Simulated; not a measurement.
# C6H15GaO3: a spread of methods and bases

How do the results and run time of C6H15GaO3 respond when the settings are drawn wide?

The runs use an electronic-structure code, Gaussian basis; the settings change from run to run.

## 1. The geometry

An earlier PBE0-D4 in a triple-zeta def2 set relaxation fixed the geometry.

SMILES `CC[O][Ga]([O]CC)[O]CC`, 25 atoms, charge 0, spin multiplicity 1.

Atoms are counted from 1 here; the program's logs count them from 0.

Bond lengths: C1–C2 1.513 Å, C1–H11 1.093 Å, C1–H12 1.094 Å, C1–H13 1.093 Å, C2–O3 1.414 Å, C2–H14 1.098 Å, C2–H15 1.096 Å, O3–Ga4 1.774 Å, Ga4–O5 1.773 Å, Ga4–O8 1.774 Å, O5–C6 1.414 Å, C6–C7 1.513 Å, C6–H16 1.098 Å, C6–H17 1.096 Å, C7–H18 1.093 Å, C7–H19 1.094 Å, C7–H20 1.093 Å, O8–C9 1.414 Å and more. Angles: C2–C1–H11 110.7°, C2–C1–H12 110.7°, C2–C1–H13 110.5°, H11–C1–H12 107.7°, H11–C1–H13 108.3°, H12–C1–H13 108.9°, C1–C2–O3 112.6°, C1–C2–H14 109.7°, C1–C2–H15 110.0°, O3–C2–H14 110.8°, O3–C2–H15 106.5°, H14–C2–H15 107.1°, C2–O3–Ga4 122.3°, O3–Ga4–O5 120.0°, O3–Ga4–O8 120.1°, O5–Ga4–O8 119.9°, Ga4–O5–C6 122.3°, O5–C6–C7 112.6° and more.

## 2. B2GP-PLYP/cc-pVTZ-DK

File in.yaml:

```yaml
crystal:
  periodic: [false, false, false]
  atoms:
    - {symbol: C, position_ang: [-0.644304, -1.796721, 2.833086]}
    - {symbol: C, position_ang: [-1.584444, -0.813650, 2.171674]}
    - {symbol: O, position_ang: [-0.901288, 0.234791, 1.514158]}
    - {symbol: Ga, position_ang: [0.162101, -0.052735, 0.124159]}
    - {symbol: O, position_ang: [1.110111, 1.281580, -0.558134]}
    - {symbol: C, position_ang: [1.025128, 2.600986, -0.057645]}
    - {symbol: C, position_ang: [-0.337868, 3.218817, -0.277479]}
    - {symbol: O, position_ang: [0.300588, -1.680037, -0.567441]}
    - {symbol: C, position_ang: [1.041895, -1.937054, -1.743437]}
    - {symbol: C, position_ang: [0.454627, -1.257761, -2.960687]}
    - {symbol: H, position_ang: [-1.205156, -2.557695, 3.382497]}
    - {symbol: H, position_ang: [-0.031927, -2.309436, 2.084986]}
    - {symbol: H, position_ang: [0.014825, -1.282055, 3.536317]}
    - {symbol: H, position_ang: [-2.245123, -1.345106, 1.474195]}
    - {symbol: H, position_ang: [-2.224762, -0.342591, 2.925597]}
    - {symbol: H, position_ang: [1.276507, 2.630026, 1.010706]}
    - {symbol: H, position_ang: [1.790085, 3.182923, -0.583457]}
    - {symbol: H, position_ang: [-0.351219, 4.256440, 0.067032]}
    - {symbol: H, position_ang: [-1.104321, 2.671920, 0.279926]}
    - {symbol: H, position_ang: [-0.597453, 3.206509, -1.338761]}
    - {symbol: H, position_ang: [1.037560, -3.023775, -1.882604]}
    - {symbol: H, position_ang: [2.089059, -1.631956, -1.618435]}
    - {symbol: H, position_ang: [1.013567, -1.527140, -3.860953]}
    - {symbol: H, position_ang: [-0.586883, -1.556846, -3.100816]}
    - {symbol: H, position_ang: [0.498685, -0.169454, -2.854476]}
basis:
  gaussian: {orbitals: cc-pVTZ-DK}
hamiltonian: {xc: {name: B2GP-PLYP}}
```

On the command line:

```console
$ dft run in.yaml --threads 4 --pin off --events-out ev --progress --plain --max-ram 66560MiB --backend cuda --devices 0, --max-vram 37GiB
```

Standard output:

```text
Functional definition: B2GP-PLYP
  name "B2GP-PLYP"
  cite "Karton, Tarnopolsky, Lamère, Schatz & Martin, J. Phys. Chem. A 112, 12868 (2008) doi:10.1021/jp801805p"
  cite "Becke, Phys. Rev. A 38, 3098 (1988) doi:10.1103/PhysRevA.38.3098"
  cite "Lee, Yang & Parr, Phys. Rev. B 37, 785 (1988) doi:10.1103/PhysRevB.37.785"
  parameter a = 0.65
  parameter c = 0.36
  exchange = (1 - a)*b88_x + a*exact_x
  correlation = (1 - c)*lyp_c + c*(mp2_os + mp2_ss)
3000 factors; integrals over basis functions are off by at most 1.2e-3 eV
mean field evaluation 1: about -65455.5322 eV, gradient 7.7e1 eV
mean field evaluation 2: about -65455.8382 eV, gradient 7.7e1 eV
mean field evaluation 4: about -65467.4113 eV, gradient 9.4e0 eV
mean field evaluation 8: about -65467.5742 eV, gradient 4.1e-1 eV
mean field evaluation 16: about -65467.5746 eV, gradient 4.2e-4 eV
mean field -65467.57461868 eV, -2405.8889917208 hartree, gradient 7.8e-6 eV, S^2 0.000000; 0 other end points of the search recorded, 0 dependent functions left out
18 core orbitals not correlated: weight in the atoms' cores, before any rotation towards them, 1.000 or more for the frozen orbitals, at most 0.000 for the correlated occupied ones
reference -65467.57481125 eV, -2405.8889987973 hartree; 35, 35 occupied and 470, 470 virtual orbitals, 3000 factors
second order -60.56433830 eV of doubles, -0.00000000 eV of singles
Total energy: -65489.37797303 eV, -2406.6902502143 hartree
Relativity: scalar
```

Wall time 16 s (1 × H100 (card shared with other runs) with 4 threads of AMD EPYC 7R13, shared host); peak host memory 2.7 GiB.

## 3. B97M-V/aug-cc-pVDZ

Set apart from the defaults: atoms shaken by 0.15 Å.

File in.yaml:

```yaml
crystal:
  periodic: [false, false, false]
  atoms:
    - {symbol: C, position_ang: [-0.766863, -1.798552, 2.694107]}
    - {symbol: C, position_ang: [-1.398186, -0.738411, 2.016660]}
    - {symbol: O, position_ang: [-0.767975, 0.565268, 1.577313]}
    - {symbol: Ga, position_ang: [0.285583, -0.127967, 0.390008]}
    - {symbol: O, position_ang: [0.970256, 1.572800, -0.562520]}
    - {symbol: C, position_ang: [0.871030, 2.464032, 0.115718]}
    - {symbol: C, position_ang: [-0.333108, 3.171150, -0.280826]}
    - {symbol: O, position_ang: [0.255262, -1.752919, -0.765737]}
    - {symbol: C, position_ang: [0.903242, -1.958838, -1.629338]}
    - {symbol: C, position_ang: [0.697528, -1.179179, -2.828823]}
    - {symbol: H, position_ang: [-1.331099, -2.636747, 3.158669]}
    - {symbol: H, position_ang: [-0.057041, -2.552941, 2.356861]}
    - {symbol: H, position_ang: [-0.133470, -1.350308, 3.507687]}
    - {symbol: H, position_ang: [-2.154684, -1.361564, 1.457965]}
    - {symbol: H, position_ang: [-2.064701, -0.272871, 2.729349]}
    - {symbol: H, position_ang: [1.287948, 2.694434, 1.305272]}
    - {symbol: H, position_ang: [1.892152, 3.448813, -0.932065]}
    - {symbol: H, position_ang: [-0.234931, 4.308634, 0.174044]}
    - {symbol: H, position_ang: [-0.891169, 2.846802, 0.484594]}
    - {symbol: H, position_ang: [-0.465018, 3.178506, -1.530913]}
    - {symbol: H, position_ang: [1.003634, -2.780680, -1.999358]}
    - {symbol: H, position_ang: [1.713745, -1.700593, -1.477035]}
    - {symbol: H, position_ang: [1.054858, -1.337178, -3.631661]}
    - {symbol: H, position_ang: [-0.762576, -1.631585, -3.160754]}
    - {symbol: H, position_ang: [0.554474, -0.084541, -2.870196]}
basis:
  gaussian: {orbitals: aug-cc-pVDZ}
hamiltonian: {xc: {name: B97M-V}}
output: {forces: true}
```

The command is unchanged.

Standard output (excerpt; [...] marks lines left out):

```text
Functional definition: B97M-V
  name "B97M-V"
  cite "Mardirossian & Head-Gordon, J. Chem. Phys. 142, 074111 (2015) doi:10.1063/1.4907719"
  cite "Becke, J. Chem. Phys. 107, 8554 (1997) doi:10.1063/1.475007"
  cite "Vydrov & Van Voorhis, J. Chem. Phys. 133, 244103 (2010) doi:10.1063/1.3521275"
  # Of w^i u^j: cxij and so on, Table III.
[...]
  gx(w, u) = cx00 + cx01*u + cx02*u^2 + (cx10 + cx11*u)*w
  gss(w, u) = css00 + css02*u^2 + css10*w + (css32*w^3 + css42*w^4)*u^2
  gos(w, u) = cos00 + cos01*u + cos03*u^3 + cos10*w + cos32*w^3*u^2
[...]
      + integral(e_c_pw_mod_opposite_spin*gos(b97_w_opposite, b97_u_opposite)) + vv10(b, c)
3313 factors; their error is unknown
[...]
mean field -64958.26256674 eV, -2387.1721190358 hartree, gradient 5.0e-5 eV, S^2 0.000000; 1 other end points of the search recorded, 0 dependent functions left out
[...]
Atom 15 at     1.287948     2.694434     1.305272 Å, force    -0.801015    -0.890928    -2.919416 eV/Å
Atom 16 at     1.892152     3.448813    -0.932065 Å, force    -0.152482    -0.239850     1.421939 eV/Å
Atom 17 at    -0.234931     4.308634     0.174044 Å, force    -0.226417    -2.176930    -1.670955 eV/Å
Atom 18 at    -0.891169     2.846802     0.484594 Å, force    -4.476155    -1.942684     1.933282 eV/Å
Atom 19 at    -0.465018     3.178506    -1.530913 Å, force    -0.299754    -0.314125     4.191150 eV/Å
Atom 20 at     1.003634    -2.780680    -1.999358 Å, force     0.628677   -11.269615    -3.633489 eV/Å
Atom 21 at     1.713745    -1.700593    -1.477035 Å, force    16.291660     3.794218     2.549790 eV/Å
Atom 22 at     1.054858    -1.337178    -3.631661 Å, force     5.740880    -3.262120   -10.978488 eV/Å
Atom 23 at    -0.762576    -1.631585    -3.160754 Å, force     3.316384     1.373843     0.563505 eV/Å
Atom 24 at     0.554474    -0.084541    -2.870196 Å, force    -0.002739    -0.132151     1.170199 eV/Å
Dipole moment:    -0.174499    -0.793298     0.762340 e Å
```

It took 14 s on 1 × H100 (card shared with other runs) with 4 threads of AMD EPYC 7R13, shared host.

Largest force 29.611 eV/Å, dipole 5.35 D.

## 4. LC-wPBE/x2c-TZVPPall

File in.yaml:

```yaml
crystal:
  periodic: [false, false, false]
  atoms:
    - {symbol: C, position_ang: [-0.644304, -1.796721, 2.833086]}
    - {symbol: C, position_ang: [-1.584444, -0.813650, 2.171674]}
    - {symbol: O, position_ang: [-0.901288, 0.234791, 1.514158]}
    - {symbol: Ga, position_ang: [0.162101, -0.052735, 0.124159]}
    - {symbol: O, position_ang: [1.110111, 1.281580, -0.558134]}
    - {symbol: C, position_ang: [1.025128, 2.600986, -0.057645]}
    - {symbol: C, position_ang: [-0.337868, 3.218817, -0.277479]}
    - {symbol: O, position_ang: [0.300588, -1.680037, -0.567441]}
    - {symbol: C, position_ang: [1.041895, -1.937054, -1.743437]}
    - {symbol: C, position_ang: [0.454627, -1.257761, -2.960687]}
    - {symbol: H, position_ang: [-1.205156, -2.557695, 3.382497]}
    - {symbol: H, position_ang: [-0.031927, -2.309436, 2.084986]}
    - {symbol: H, position_ang: [0.014825, -1.282055, 3.536317]}
    - {symbol: H, position_ang: [-2.245123, -1.345106, 1.474195]}
    - {symbol: H, position_ang: [-2.224762, -0.342591, 2.925597]}
    - {symbol: H, position_ang: [1.276507, 2.630026, 1.010706]}
    - {symbol: H, position_ang: [1.790085, 3.182923, -0.583457]}
    - {symbol: H, position_ang: [-0.351219, 4.256440, 0.067032]}
    - {symbol: H, position_ang: [-1.104321, 2.671920, 0.279926]}
    - {symbol: H, position_ang: [-0.597453, 3.206509, -1.338761]}
    - {symbol: H, position_ang: [1.037560, -3.023775, -1.882604]}
    - {symbol: H, position_ang: [2.089059, -1.631956, -1.618435]}
    - {symbol: H, position_ang: [1.013567, -1.527140, -3.860953]}
    - {symbol: H, position_ang: [-0.586883, -1.556846, -3.100816]}
    - {symbol: H, position_ang: [0.498685, -0.169454, -2.854476]}
basis:
  gaussian: {orbitals: x2c-TZVPPall}
hamiltonian: {xc: {name: LC-wPBE}}
output: {forces: true}
```

The command is unchanged.

Standard output (excerpt; [...] marks lines left out):

```text
Functional definition: LC-wPBE
  name "LC-wPBE"
  cite "Vydrov & Scuseria, J. Chem. Phys. 125, 234109 (2006) doi:10.1063/1.2409292"
  cite "Heyd & Scuseria, J. Chem. Phys. 120, 7274 (2004) doi:10.1063/1.1668634"
  cite "Ernzerhof & Perdew, J. Chem. Phys. 109, 3313 (1998) doi:10.1063/1.476928"
  cite "Perdew, Burke & Ernzerhof, Phys. Rev. Lett. 77, 3865 (1996) doi:10.1103/PhysRevLett.77.3865"
  parent pbe
[...]
2780 factors; their error is unknown
884 factors; integrals over basis functions are off by at most 1.6e-5 eV
[...]
mean field -65503.70317568 eV, -2407.2166917014 hartree, gradient 4.1e-5 eV, S^2 0.000000; 0 other end points of the search recorded, 0 dependent functions left out
[...]
reference -65503.70317569 eV, -2407.2166917018 hartree; 53, 53 occupied and 484, 484 virtual orbitals, 2780 factors
Total energy: -65503.70317569 eV, -2407.2166917018 hartree
Relativity: scalar
[...]
Atom 15 at     1.276507     2.630026     1.010706 Å, force    -0.020633    -0.024737    -0.091671 eV/Å
Atom 16 at     1.790085     3.182923    -0.583457 Å, force    -0.065178    -0.054847     0.044134 eV/Å
Atom 17 at    -0.351219     4.256440     0.067032 Å, force     0.009723    -0.088043    -0.027654 eV/Å
Atom 18 at    -1.104321     2.671920     0.279926 Å, force     0.067399     0.043264    -0.046111 eV/Å
Atom 19 at    -0.597453     3.206509    -1.338761 Å, force     0.027699     0.000025     0.079973 eV/Å
Atom 20 at     1.037560    -3.023775    -1.882604 Å, force    -0.001936     0.095816     0.016872 eV/Å
Atom 21 at     2.089059    -1.631956    -1.618435 Å, force    -0.095665    -0.017860     0.009030 eV/Å
Atom 22 at     1.013567    -1.527140    -3.860953 Å, force    -0.042042     0.016847     0.081472 eV/Å
Atom 23 at    -0.586883    -1.556846    -3.100816 Å, force     0.081801     0.016968     0.015551 eV/Å
Atom 24 at     0.498685    -0.169454    -2.854476 Å, force    -0.002269    -0.093980    -0.005635 eV/Å
Dipole moment:    -0.020412     0.002704    -0.013632 e Å
```

Run time: 11 s. Hardware: 1 × H100 (card shared with other runs) with 4 threads of AMD EPYC 7R13, shared host.

Largest force 0.402 eV/Å, dipole 0.12 D.

## 5. CAM-B3LYP/6-31G

Options: charge +1, multiplicity 2, restricted open-shell orbitals, high accuracy.

in.yaml: that of step 4 with these lines changed.

```diff
@@ -29,4 +29,7 @@
 basis:
-  gaussian: {orbitals: x2c-TZVPPall}
-hamiltonian: {xc: {name: LC-wPBE}}
+  gaussian: {orbitals: 6-31G}
+total_charge: 1
+magnetization: {spin_polarized: false, initial_magnetization: 1}
+hamiltonian: {xc: {name: CAM-B3LYP}}
+accuracy: high
 output: {forces: true}
```

On the command line:

```console
$ dft run in.yaml --threads 4 --pin off --events-out ev --progress --plain --max-ram 66560MiB --backend cpu
```

Standard output (excerpt; [...] marks lines left out):

```text
Functional definition: CAM-B3LYP
  name "CAM-B3LYP"
  cite "Yanai, Tew & Handy, Chem. Phys. Lett. 393, 51 (2004) doi:10.1016/j.cplett.2004.06.011"
  cite "Iikura, Tsuneda, Yanai & Hirao, J. Chem. Phys. 115, 3540 (2001) doi:10.1063/1.1383587"
  cite "Becke, Phys. Rev. A 38, 3098 (1988) doi:10.1103/PhysRevA.38.3098"
  cite "Lee, Yang & Parr, Phys. Rev. B 37, 785 (1988) doi:10.1103/PhysRevB.37.785"
  cite "Vosko, Wilk & Nusair, Can. J. Phys. 58, 1200 (1980) doi:10.1139/p80-159"
[...]
  # Exact exchange under (alpha + beta erf(omega r))/r, Becke's under what is left of 1/r.
[...]
3660 factors; integrals over basis functions are off by at most 6.2e-8 eV
771 factors; integrals over basis functions are off by at most 2.4e-9 eV
[...]
Atom 15 at     1.276507     2.630026     1.010706 Å, force    -0.012065    -0.168973     0.109983 eV/Å
Atom 16 at     1.790085     3.182923    -0.583457 Å, force    -0.017334    -0.168399     0.052378 eV/Å
Atom 17 at    -0.351219     4.256440     0.067032 Å, force     0.050695    -0.042995     0.018908 eV/Å
Atom 18 at    -1.104321     2.671920     0.279926 Å, force    -0.128302     0.046354     0.061497 eV/Å
Atom 19 at    -0.597453     3.206509    -1.338761 Å, force     0.024534     0.036812    -0.039510 eV/Å
Atom 20 at     1.037560    -3.023775    -1.882604 Å, force    -0.070403     0.150459     0.093418 eV/Å
Atom 21 at     2.089059    -1.631956    -1.618435 Å, force     0.029558     0.372632     0.173963 eV/Å
Atom 22 at     1.013567    -1.527140    -3.860953 Å, force     0.090528    -0.112534     0.159804 eV/Å
Atom 23 at    -0.586883    -1.556846    -3.100816 Å, force     0.023768    -0.091486    -0.020887 eV/Å
Atom 24 at     0.498685    -0.169454    -2.854476 Å, force     0.047765     0.059398    -0.058833 eV/Å
Dipole moment:     0.146104    -0.420396    -0.425035 e Å
```

Wall time 1.9 min (4 threads of AMD EPYC 7R13, shared host); peak memory 1.8 GiB.

Largest force 2.241 eV/Å.

## 6. wB97M-V/def2-SVP

Set apart from the defaults: high accuracy.

in.yaml: that of step 5 with these lines changed.

```diff
@@ -29,6 +29,4 @@
 basis:
-  gaussian: {orbitals: 6-31G}
-total_charge: 1
-magnetization: {spin_polarized: false, initial_magnetization: 1}
-hamiltonian: {xc: {name: CAM-B3LYP}}
+  gaussian: {orbitals: def2-SVP}
+hamiltonian: {xc: {name: wB97M-V}}
 accuracy: high
```

Launched as before.

Standard output (excerpt; [...] marks lines left out):

```text
Functional definition: wB97M-V
  name "wB97M-V"
  cite "Mardirossian & Head-Gordon, J. Chem. Phys. 144, 214110 (2016) doi:10.1063/1.4952647"
  cite "Becke, J. Chem. Phys. 107, 8554 (1997) doi:10.1063/1.475007"
  cite "Vydrov & Van Voorhis, J. Chem. Phys. 133, 244103 (2010) doi:10.1063/1.3521275"
  # Of w^i u^j: cxij and so on, Table III.
[...]
  gx(w, u) = 1 - cx + cx01*u + cx10*w
  gss(w, u) = css00 + css04*u^4 + css10*w + css20*w^2 + css43*w^4*u^3
  gos(w, u) = cos00 + cos10*w + (cos20 + cos21*u)*w^2 + (cos60 + cos61*u)*w^6
[...]
      + integral(e_c_pw_mod_opposite_spin*gos(b97_w_opposite, b97_u_opposite)) + vv10(b, c)
5754 factors; integrals over basis functions are off by at most 1.2e-7 eV
783 factors; integrals over basis functions are off by at most 2.6e-9 eV
[...]
Atom 15 at     1.276507     2.630026     1.010706 Å, force     0.070392     0.024805     0.244027 eV/Å
Atom 16 at     1.790085     3.182923    -0.583457 Å, force     0.167409     0.163194    -0.081473 eV/Å
Atom 17 at    -0.351219     4.256440     0.067032 Å, force    -0.026289     0.228500     0.069407 eV/Å
Atom 18 at    -1.104321     2.671920     0.279926 Å, force    -0.181052    -0.144177     0.131973 eV/Å
Atom 19 at    -0.597453     3.206509    -1.338761 Å, force    -0.062001    -0.005096    -0.251959 eV/Å
Atom 20 at     1.037560    -3.023775    -1.882604 Å, force     0.037280    -0.235283    -0.060086 eV/Å
Atom 21 at     2.089059    -1.631956    -1.618435 Å, force     0.250919     0.051322     0.016175 eV/Å
Atom 22 at     1.013567    -1.527140    -3.860953 Å, force     0.109169    -0.043588    -0.209330 eV/Å
Atom 23 at    -0.586883    -1.556846    -3.100816 Å, force    -0.246940    -0.069690    -0.031411 eV/Å
Atom 24 at     0.498685    -0.169454    -2.854476 Å, force     0.004396     0.261738     0.040995 eV/Å
Dipole moment:    -0.023656     0.002514    -0.015304 e Å
```

Run time: 89 s. Hardware: 4 threads of AMD EPYC 7R13, shared host; peak memory 3.2 GiB.

Largest force 0.266 eV/Å, dipole 0.14 D.

## 7. rPW86-PBE/def2-mTZVPP

Set apart from the defaults: charge +1, multiplicity 2.

in.yaml: that of step 6 with these lines changed.

```diff
@@ -29,5 +29,5 @@
 basis:
-  gaussian: {orbitals: def2-SVP}
-hamiltonian: {xc: {name: wB97M-V}}
-accuracy: high
-output: {forces: true}
+  gaussian: {orbitals: def2-mTZVPP}
+total_charge: 1
+magnetization: {spin_polarized: true, initial_magnetization: 1}
+hamiltonian: {xc: {name: rPW86-PBE}}
```

On the command line:

```console
$ dft run in.yaml --threads 4 --pin off --events-out ev --progress --plain --max-ram 66560MiB --backend cuda --devices 0, --max-vram 37GiB
```

Standard output (excerpt; [...] marks lines left out):

```text
Functional definition: rPW86-PBE
  name "rPW86-PBE"
  cite "Murray, Lee & Langreth, J. Chem. Theory Comput. 5, 2754 (2009) doi:10.1021/ct900365q"
  cite "Perdew, Burke & Ernzerhof, Phys. Rev. Lett. 77, 3865 (1996) doi:10.1103/PhysRevLett.77.3865"
  parent pbe
[...]
2802 factors; their error is unknown
[...]
mean field -65031.32702833 eV, -2389.8571884746 hartree, gradient 7.5e-6 eV, S^2 0.752568; 20 other end points of the search recorded, 0 dependent functions left out
reference -65031.32717819 eV, -2389.8571939818 hartree; 53, 52 occupied and 244, 245 virtual orbitals, 2802 factors
Total energy: -65031.32717819 eV, -2389.8571939818 hartree
```

It took 35 s on 1 × H100 (card shared with other runs) with 4 threads of AMD EPYC 7R13, shared host.

⟨S²⟩ 0.753.

## 8. HF/ANO-RCC-VTZP

This run has atoms shaken by 0.03 Å.

File in.yaml:

```yaml
crystal:
  periodic: [false, false, false]
  atoms:
    - {symbol: C, position_ang: [-0.690267, -1.817841, 2.795801]}
    - {symbol: C, position_ang: [-1.580266, -0.809737, 2.150261]}
    - {symbol: O, position_ang: [-0.902878, 0.200388, 1.524936]}
    - {symbol: Ga, position_ang: [0.115839, -0.061591, 0.165550]}
    - {symbol: O, position_ang: [1.119113, 1.285762, -0.506291]}
    - {symbol: C, position_ang: [1.039223, 2.591973, -0.111499]}
    - {symbol: C, position_ang: [-0.263171, 3.230770, -0.318628]}
    - {symbol: O, position_ang: [0.311082, -1.695731, -0.580633]}
    - {symbol: C, position_ang: [1.019157, -1.970551, -1.768571]}
    - {symbol: C, position_ang: [0.494541, -1.212055, -2.941271]}
    - {symbol: H, position_ang: [-1.257065, -2.513374, 3.441060]}
    - {symbol: H, position_ang: [-0.067055, -2.312175, 2.108311]}
    - {symbol: H, position_ang: [-0.048094, -1.266716, 3.555079]}
    - {symbol: H, position_ang: [-2.273018, -1.344341, 1.495698]}
    - {symbol: H, position_ang: [-2.207085, -0.353008, 2.920367]}
    - {symbol: H, position_ang: [1.338201, 2.627700, 1.031060]}
    - {symbol: H, position_ang: [1.763821, 3.145683, -0.552652]}
    - {symbol: H, position_ang: [-0.345537, 4.210558, 0.099892]}
    - {symbol: H, position_ang: [-1.158526, 2.711832, 0.256963]}
    - {symbol: H, position_ang: [-0.599185, 3.164003, -1.290730]}
    - {symbol: H, position_ang: [1.070258, -3.027501, -1.879163]}
    - {symbol: H, position_ang: [2.079668, -1.595424, -1.612779]}
    - {symbol: H, position_ang: [1.012965, -1.506467, -3.858465]}
    - {symbol: H, position_ang: [-0.520185, -1.637385, -3.112587]}
    - {symbol: H, position_ang: [0.480068, -0.177096, -2.871048]}
basis:
  gaussian: {orbitals: ANO-RCC-VTZP}
hamiltonian: {xc: {name: HF}}
output: {forces: true}
```

Same command.

Standard output (excerpt; [...] marks lines left out):

```text
Functional definition: HF
  name "HF"
  cite "Fock, Z. Phys. 61, 126 (1930) doi:10.1007/BF01340294"
  parent pbe
[...]
4160 factors; their error is unknown
[...]
mean field -65394.51818914 eV, -2403.2042174545 hartree, gradient 1.1e-5 eV, S^2 0.000000; 0 other end points of the search recorded, 0 dependent functions left out
[...]
reference -65394.51818914 eV, -2403.2042174545 hartree; 53, 53 occupied and 470, 470 virtual orbitals, 4160 factors
Total energy: -65394.51818914 eV, -2403.2042174545 hartree
Relativity: scalar
Atom 0 at    -0.690267    -1.817841     2.795801 Å, force     0.498210     1.026257     3.318498 eV/Å
Atom 1 at    -1.580266    -0.809737     2.150261 Å, force    -1.810139    -0.577041     0.871096 eV/Å
Atom 2 at    -0.902878     0.200388     1.524936 Å, force     0.081235     0.540638    -0.174027 eV/Å
[...]
Atom 15 at     1.338201     2.627700     1.031060 Å, force    -0.804090     0.269388    -2.074312 eV/Å
Atom 16 at     1.763821     3.145683    -0.552652 Å, force     2.228357     1.392841    -1.713441 eV/Å
Atom 17 at    -0.345537     4.210558     0.099892 Å, force     0.450891     0.740624    -0.340388 eV/Å
Atom 18 at    -1.158526     2.711832     0.256963 Å, force     2.157033     0.561559    -0.894346 eV/Å
Atom 19 at    -0.599185     3.164003    -1.290730 Å, force    -0.251914     0.424795    -2.270614 eV/Å
Atom 20 at     1.070258    -3.027501    -1.879163 Å, force    -0.263055    -0.538484    -0.418161 eV/Å
Atom 21 at     2.079668    -1.595424    -1.612779 Å, force    -1.032298    -0.857514    -0.164602 eV/Å
Atom 22 at     1.012965    -1.506467    -3.858465 Å, force     0.248925     0.284195     0.342797 eV/Å
Atom 23 at    -0.520185    -1.637385    -3.112587 Å, force     0.372034     0.969777     0.041224 eV/Å
Atom 24 at     0.480068    -0.177096    -2.871048 Å, force     0.046350     1.628968     0.464429 eV/Å
Dipole moment:    -0.111440     0.006328    -0.040683 e Å
```

It took 24 s on 1 × H100 (card shared with other runs) with 4 threads of AMD EPYC 7R13, shared host; peak host memory 2.1 GiB.

Largest force 5.118 eV/Å, dipole 0.57 D.

(Part 1 of 2 ends here.)
